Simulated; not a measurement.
# YTl: a sweep of LAPW's plane-wave cutoff

Aim: hold YTl and all else fixed and vary LAPW's plane-wave cutoff, to see how far energy and properties move.

Method: DFT, PBE, all-electron LAPW, scalar-relativistic.

### Step 1. The structure to begin with

Symmetry: Pm-3m, No. 221, cubic system. Conventional cell: a = 3.751 Å, b = 3.751 Å, c = 3.751 Å, α = 90.00°, β = 90.00°, γ = 90.00°. Around Y (site symmetry m-3m) lie 8 Tl at 3.25 Å. Tl (site symmetry m-3m) has 8 Y at 3.25 Å as nearest neighbours.

Structure file:

```cif
data_structure
_symmetry_space_group_name_H-M 'Pm-3m'
_symmetry_Int_Tables_number 221
_cell_length_a 3.7510
_cell_length_b 3.7510
_cell_length_c 3.7510
_cell_angle_alpha 90.000
_cell_angle_beta 90.000
_cell_angle_gamma 90.000
_cell_volume 52.78
loop_
_atom_site_label
_atom_site_type_symbol
_atom_site_symmetry_multiplicity
_atom_site_Wyckoff_symbol
_atom_site_fract_x
_atom_site_fract_y
_atom_site_fract_z
_atom_site_occupancy
Y1 Y 1 b 0.50000 0.50000 0.50000 1
Tl1 Tl 1 a 0.00000 0.00000 0.00000 1
```

The file gives the conventional cell by its symmetry; the runs use the cell typed in the input.

The geometry is a database entry used as it stands. It may stem from high pressure or temperature, or be incomplete, so it serves as a test cell.

Atoms are numbered in the order of the input: Y1, Tl2.

### Step 2. With plane-wave cutoff typed as 120 eV

File input.yaml:

```yaml
crystal:
  lattice:
    - [3.751, 0.0, 0.0]
    - [0.0, 3.751, 0.0]
    - [0.0, 0.0, 3.751]
  atoms:
    - { symbol: "Y", position: [0.5, 0.5, 0.5] }
    - { symbol: Tl, position: [0.0, 0.0, 0.0] }
kpoints:
  mp_grid: { grid: [11, 11, 11] }
scf:
  occupations: { method: fermi_dirac, width: 0.05 }
hamiltonian:
  xc: pbe
  pseudopotentials: { kind: all_electron, lapw: { basis_error: 0.001 } }
output:
  forces: true
  stress: true
  eigenvalues: true
basis:
  ecutwfc: 120
```

Log, shortened:

```text
[...]
Pseudopotentials: kind: all_electron
Pseudopotential: Y, LAPW, valence charge 27, Koelling and Harmon's equation, gaussian nucleus
Pseudopotential: Tl, LAPW, valence charge 35, Koelling and Harmon's equation, gaussian nucleus
Functional definition: PBE
[...]
Crystal: 2 atoms, lattice volume = 52.777 Å³
Basis set: ecut = 120.00000000000003 eV, 171 PW (Γ), exchange–correlation at level 2
Bands: 38, of which v1, the nominal top of the filled ones, is band 31 counted from 1 (30 counted from 0)
Symmetry: 48 space group operations
Space group: Pm-3m (ITA 221), of the structure as read, at distance tolerance 3.8e-5 Å
k-points: 56 of 1331
[...]
SCF iter   1: F=—  HF=-642896.429135 eV  |F-HF|=—  |Δ(HF+E_count)|=         —  Δρ=8.20e-3  dr2=4.21e-2  ethr=6.78e-5  ⟨swp⟩=3.1  Hψ=13139  notcnv=0
[...]
SCF iter  10: F=-642896.283596 eV  HF=-642896.283596 eV  |F-HF|=1.87e-8  |Δ(HF+E_count)|=   9.78e-9  Δρ=5.86e-6  dr2=2.78e-8  ethr=3.32e-10  ⟨swp⟩=2.0  Hψ=6404  notcnv=0
[...]
the basis misses lapw.basis_error, or isn't shown to meet it; the report's basis errors tell why
SCF converged after 10 iterations
Free energy (F): -642896.283596 eV
[...]
E sigma→0 (E₀):  -642896.278488 eV
Entropy (-TS):   -0.010215 eV (-5.107 meV/atom)
Fermi energy:    15.874098 eV
[...]
--- Forces (eV/Å), atoms counted from 1 ---
  atom   1  Y     -0.00000000     0.00000000     0.00000000
  atom   2  Tl    -0.00000000     0.00000000     0.00000000
[...]
--- Stress (GPa, compression-positive) ---
        2.362902      -0.000000       0.000000
       -0.000000       2.362902      -0.000000
        0.000000      -0.000000       2.362902
  P = ⅓ Tr σ = 2.3629 GPa (23.629 kbar)
--- Band table (eV; the first three rows and the last of 56) ---
[...]
```

Wall time 12 s (1 thread, shared host).

Read from it: pressure 2.36 GPa; no gap.

### Step 3. With plane-wave cutoff typed as 150 eV

Changes to input.yaml since step 2:

```diff
@@ -20,2 +20,2 @@
 basis:
-  ecutwfc: 120
+  ecutwfc: 150
```

Log, shortened:

```text
[...]
[... 4 set-up lines as earlier in the session ...]
[...]
Crystal: 2 atoms, lattice volume = 52.777 Å³
Basis set: ecut = 150 eV, 251 PW (Γ), exchange–correlation at level 2
Bands: 38, of which v1, the nominal top of the filled ones, is band 31 counted from 1 (30 counted from 0)
[... 2 set-up lines as earlier in the session ...]
k-points: 56 of 1331
[...]
SCF iter   1: F=—  HF=-642896.434163 eV  |F-HF|=—  |Δ(HF+E_count)|=         —  Δρ=8.24e-3  dr2=4.20e-2  ethr=6.76e-5  ⟨swp⟩=3.1  Hψ=13215  notcnv=0
[...]
SCF iter  10: F=-642896.288648 eV  HF=-642896.288648 eV  |F-HF|=1.92e-8  |Δ(HF+E_count)|=   1.02e-8  Δρ=5.87e-6  dr2=2.79e-8  ethr=3.30e-10  ⟨swp⟩=2.0  Hψ=6404  notcnv=0
[...]
SCF converged after 10 iterations
Free energy (F): -642896.288648 eV
[...]
E sigma→0 (E₀):  -642896.283539 eV
Entropy (-TS):   -0.010218 eV (-5.109 meV/atom)
Fermi energy:    15.873865 eV
[...]
--- Forces (eV/Å), atoms counted from 1 ---
  atom   1  Y      0.00000000    -0.00000000     0.00000000
  atom   2  Tl    -0.00000000     0.00000000    -0.00000000
[...]
--- Stress (GPa, compression-positive) ---
        2.342792       0.000000      -0.000000
        0.000000       2.342792       0.000000
       -0.000000       0.000000       2.342792
  P = ⅓ Tr σ = 2.3428 GPa (23.428 kbar)
--- Band table (eV; the first three rows and the last of 56) ---
[...]
```

Run time: 13 s. Hardware: 1 thread, shared host.

Result: pressure 2.34 GPa; no gap.

### Step 4. With plane-wave cutoff typed as 180 eV

Changes to input.yaml since step 3:

```diff
@@ -20,2 +20,2 @@
 basis:
-  ecutwfc: 150
+  ecutwfc: 180
```

Log, shortened:

```text
[...]
[... 4 set-up lines as earlier in the session ...]
[...]
Crystal: 2 atoms, lattice volume = 52.777 Å³
Basis set: ecut = 180 eV, 257 PW (Γ), exchange–correlation at level 2
Bands: 38, of which v1, the nominal top of the filled ones, is band 31 counted from 1 (30 counted from 0)
[... 2 set-up lines as earlier in the session ...]
k-points: 56 of 1331
[...]
SCF iter   1: F=—  HF=-642896.435031 eV  |F-HF|=—  |Δ(HF+E_count)|=         —  Δρ=8.29e-3  dr2=4.20e-2  ethr=6.76e-5  ⟨swp⟩=3.1  Hψ=13244  notcnv=0
[...]
SCF iter  10: F=-642896.289539 eV  HF=-642896.289539 eV  |F-HF|=2.05e-8  |Δ(HF+E_count)|=   1.01e-8  Δρ=5.89e-6  dr2=2.81e-8  ethr=3.31e-10  ⟨swp⟩=2.0  Hψ=6404  notcnv=0
[...]
SCF converged after 10 iterations
Free energy (F): -642896.289539 eV
[...]
E sigma→0 (E₀):  -642896.284430 eV
Entropy (-TS):   -0.010218 eV (-5.109 meV/atom)
Fermi energy:    15.873820 eV
[...]
--- Forces (eV/Å), atoms counted from 1 ---
  atom   1  Y     -0.00000000     0.00000000    -0.00000000
  atom   2  Tl    -0.00000000    -0.00000000    -0.00000000
[...]
--- Stress (GPa, compression-positive) ---
        2.339390      -0.000000       0.000000
       -0.000000       2.339390      -0.000000
        0.000000      -0.000000       2.339390
  P = ⅓ Tr σ = 2.3394 GPa (23.394 kbar)
--- Band table (eV; the first three rows and the last of 56) ---
[...]
```

Wall time 16 s (1 thread, shared host).

Read from it: pressure 2.34 GPa; no gap.

### Step 5. With plane-wave cutoff typed as 320 eV

Changes to input.yaml since step 4:

```diff
@@ -20,2 +20,2 @@
 basis:
-  ecutwfc: 180
+  ecutwfc: 320
```

Log, shortened:

```text
[...]
[... 4 set-up lines as earlier in the session ...]
[...]
Crystal: 2 atoms, lattice volume = 52.777 Å³
Basis set: ecut = 319.99999999999994 eV, 691 PW (Γ), exchange–correlation at level 2
Bands: 38, of which v1, the nominal top of the filled ones, is band 31 counted from 1 (30 counted from 0)
[... 2 set-up lines as earlier in the session ...]
k-points: 56 of 1331
[...]
SCF iter   1: F=—  HF=-642896.435140 eV  |F-HF|=—  |Δ(HF+E_count)|=         —  Δρ=8.39e-3  dr2=4.20e-2  ethr=6.75e-5  ⟨swp⟩=3.1  Hψ=13275  notcnv=0
[...]
SCF iter  10: F=-642896.289676 eV  HF=-642896.289676 eV  |F-HF|=2.03e-8  |Δ(HF+E_count)|=   1.09e-8  Δρ=5.92e-6  dr2=2.83e-8  ethr=3.31e-10  ⟨swp⟩=2.0  Hψ=6404  notcnv=0
[...]
SCF converged after 10 iterations
Free energy (F): -642896.289676 eV
[...]
E sigma→0 (E₀):  -642896.284567 eV
Entropy (-TS):   -0.010218 eV (-5.109 meV/atom)
Fermi energy:    15.873812 eV
[...]
--- Forces (eV/Å), atoms counted from 1 ---
  atom   1  Y     -0.00000000    -0.00000000     0.00000000
  atom   2  Tl     0.00000000     0.00000000     0.00000000
[...]
--- Stress (GPa, compression-positive) ---
        2.338937      -0.000000       0.000000
       -0.000000       2.338937       0.000000
        0.000000       0.000000       2.338937
  P = ⅓ Tr σ = 2.3389 GPa (23.389 kbar)
--- Band table (eV; the first three rows and the last of 56) ---
[...]
```

It took 34 s on 1 thread, shared host.

Result: pressure 2.34 GPa; no gap.

### Step 6. All runs together

```
cutoff (eV)  energy from the last row (meV/atom)  pressure (GPa)  SCF cycles, all passes  time
        120                                 3.04            2.36                      10  12 s
        150                                 0.51            2.34                      10  13 s
        180                                 0.07            2.34                      10  16 s
        320                                 0.00            2.34                      10  34 s
```

Energies are those extrapolated to zero smearing.

### Step 7. Results

```
                              quantity             value
energy error of the loosest run (LAPW)      3.0 meV/atom
                within 1 meV/atom from     cutoff 150 eV
    pressure, lowest to highest (LAPW)  2.34 to 2.36 GPa
```

What this shows: At the loosest setting in the table the energy misses the tightest run by 3.0 meV/atom; from cutoff 150 eV on, all lie within 1 meV/atom of it. The energy falls at every step, as a growing basis should make it. The pressure spans 0.02 GPa (LAPW). The tightest run took 34 s against 12 s for the loosest. Spin-orbit coupling is left out, though the cell holds Tl; in elements this heavy it can shift bands and gaps by tenths of an eV.
